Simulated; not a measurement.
# BaBrCl: one candidate structure, part 3 of 3

Where does BaBrCl go from the start given, structure listed in a database for this formula (Pnma, No. 62)?

DFT PBE, scalar-relativistic, plane waves, PAW. Earlier steps stand in the parts before.

### 4 Variant: dispersion d4, n_extra_bands 2

input.yaml

```yaml
crystal:
  lattice:
    - [8.1280423133, 0.0, 0.0]
    - [0.0, 5.0528410419, 0.0]
    - [0.0, 0.0, 10.3163856468]
  atoms:
    - { symbol: Ba, position: [0.7286336324, 0.25, 0.4118521756] }
    - { symbol: Ba, position: [0.2713663676, 0.75, 0.5881478244] }
    - { symbol: Ba, position: [0.2286336324, 0.25, 0.0881478244] }
    - { symbol: Ba, position: [0.7713663676, 0.75, 0.9118521756] }
    - { symbol: Br, position: [0.8627052925, 0.75, 0.5973904684] }
    - { symbol: Br, position: [0.1372947075, 0.25, 0.4026095316] }
    - { symbol: Br, position: [0.3627052925, 0.75, 0.9026095316] }
    - { symbol: Br, position: [0.6372947075, 0.25, 0.0973904684] }
    - { symbol: Cl, position: [0.4899257774, 0.25, 0.6437591372] }
    - { symbol: Cl, position: [0.5100742226, 0.75, 0.3562408628] }
    - { symbol: Cl, position: [0.9899257774, 0.25, 0.8562408628] }
    - { symbol: Cl, position: [0.0100742226, 0.75, 0.1437591372] }
basis:
  ecutwfc: 420
kpoints:
  mp_grid: { grid: [4, 6, 4] }
hamiltonian:
  xc: pbe
  dispersion: d4
scf:
  occupations: { method: gaussian, width: 0.02 }
  n_extra_bands: 2
output:
  forces: true
  eigenvalues: true
  stress: true
```

Run with:

```console
dft run input.yaml --threads 1 --pin off --max-ram 2560MiB --backend cpu --events-out ev --progress --plain --runs-dir out
```

Output, cut to the lines that bear on the results:

```text
Warning: RAYON_NUM_THREADS=1 ignored (pool sized by the plan → 1); use --threads N
scf.n_extra_bands = 2 over 48 filled bands (N_el = 96.0): the run solves 50 bands
[...]
Pseudopotentials: kind: paw
Pseudopotential: Ba, paw, valence charge 10, recommended cutoff 420 eV (normal), Ba.paw
Pseudopotential: Br, paw, valence charge 7, recommended cutoff 420 eV (normal), Br.paw
Pseudopotential: Cl, paw, valence charge 7, recommended cutoff 420 eV (normal), Cl.paw
[...]
  atom   5  Br    -0.00185623    -0.00000000     0.00268614
  atom   6  Br     0.00185623     0.00000000    -0.00268614
  atom   7  Br    -0.00185623    -0.00000000    -0.00268614
  atom   8  Br     0.00185623     0.00000000     0.00268614
[...]
--- Stress (GPa, compression-positive) ---
       -0.997672      -0.000000       0.000000
       -0.000000      -1.008396       0.000000
        0.000000       0.000000      -1.010221
  P = ⅓ Tr σ = -1.0054 GPa (-10.054 kbar)
--- Band table (eV; the first three rows and the last of 36) ---
[...]
```

Wall time 53 s (1 thread of Arm Neoverse V2, shared host); peak memory 0.89 GiB.

```csv
run,ending,energy change,pressure (GPa),gap (eV),force (eV/Å),cycles,time
step 3,converged,0,0.0,4.97,0.00,-,6.7 min
variant,converged,-214.5 meV/atom (offset of the dispersion model),-1.0,4.97,0.01,6,53 s
```

Changing the dispersion term and band count moves the energy by -214.5 meV/atom, and the pressure goes from 0.0 to -1.0 GPa. The dispersion term adds attraction between atoms and pulls the pressure down.

### 5 Results

What follows sums up all 3 parts. Changes of volume or cell count from the first structure of part 1.

Formation energies count from the elements, computed with the same settings in runs not shown here.

| quantity | value |
| --- | --- |
| cell | a = 8.128 Å, b = 5.053 Å, c = 10.316 Å, α = 90.00°, β = 90.00°, γ = 90.00° |
| space group | Pnma (No. 62) |
| volume | 35.31 Å³/atom |
| gap on the mesh | 4.97 eV |
| formation energy from the elements | -2.408 eV/atom |

What this shows: The space group stayed Pnma, and from the first guess the volume went from 35.36 to 35.31 Å³/atom. With -2.41 eV/atom it lies under the elements, which doesn't yet make it stable against other compounds of them.

The gaps are Kohn-Sham values of a semilocal functional, not quasiparticle or optical gaps. Such gaps usually fall short of the measured ones.
